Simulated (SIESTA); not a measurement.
**ZrZn in SIESTA: convergence with ElectronicTemperature**

ZrZn:

```
Zr Zn
1.0
     3.32330    0.00000    0.00000
     0.00000    3.32330    0.00000
     0.00000    0.00000    3.32330
Zr Zn
1 1
Direct
  0.50612 0.50016 0.49553
  0.00720 0.97411 0.01207
```

The cell comes from a database or a generator and needn't be the stable form of this composition.

The cell isn't the ideal one: atoms moved at random, drawn with an rms of 0.05 Å.

| Quantity | Value |
| --- | --- |
| Program | SIESTA 5.4.2 |
| Task | single point |
| Functional | PBE |
| Potentials or basis | PseudoDojo 0.4 standard (PBE files) |
| Basis | DZP (energy shift 0.002 Ry) |
| Grid cutoff | 800 Ry |
| Energy shift | 0.002 Ry |
| k mesh | 6 × 6 × 6 |
| Occupations | fermi-dirac, width 0.5 eV |
| Spin | no spin polarisation |

These are the settings of the first run; the series varies ElectronicTemperature, with any setting tied to it.

Hardware: 1 thread of Arm Neoverse V2 (shared host).

```
ElectronicTemperature  energy less the tightest run, at zero smearing (meV/atom)  pressure (GPa)  largest force (eV/Å)  SCF cycles  CPU time (s)  peak memory (GiB)
                  0.5                                                      26.24            2.49                 0.580          11            58               0.35
                  0.3                                                      17.46            0.56                 0.551          12            61               0.35
                  0.2                                                       8.08           -0.12                 0.535          12            61               0.35
                  0.1                                                       0.32           -0.52                 0.527          11            58               0.35
                 0.05                                                      -0.33           -0.53                 0.529          11            58               0.35
                0.025                                                      -0.19           -0.49                 0.528          11            58               0.35
                 0.01                                                       0.00           -0.49                 0.528          12            61               0.35
```

Against the tightest run, the energy stays within 1 meV/atom from 0.1 on; the pressure stays within 0.1 GPa from 0.1 on; the largest force stays within 0.005 eV/Å from 0.1 on. The tightest run that finished is the yardstick and may itself not be fully converged.

Caveat, for the tightest run too: semicore shells carry a single zeta, which can move pressures by several GPa and volumes by a few percent; the basis of atomic orbitals isn't converged, which shifts pressures, moduli and gaps.
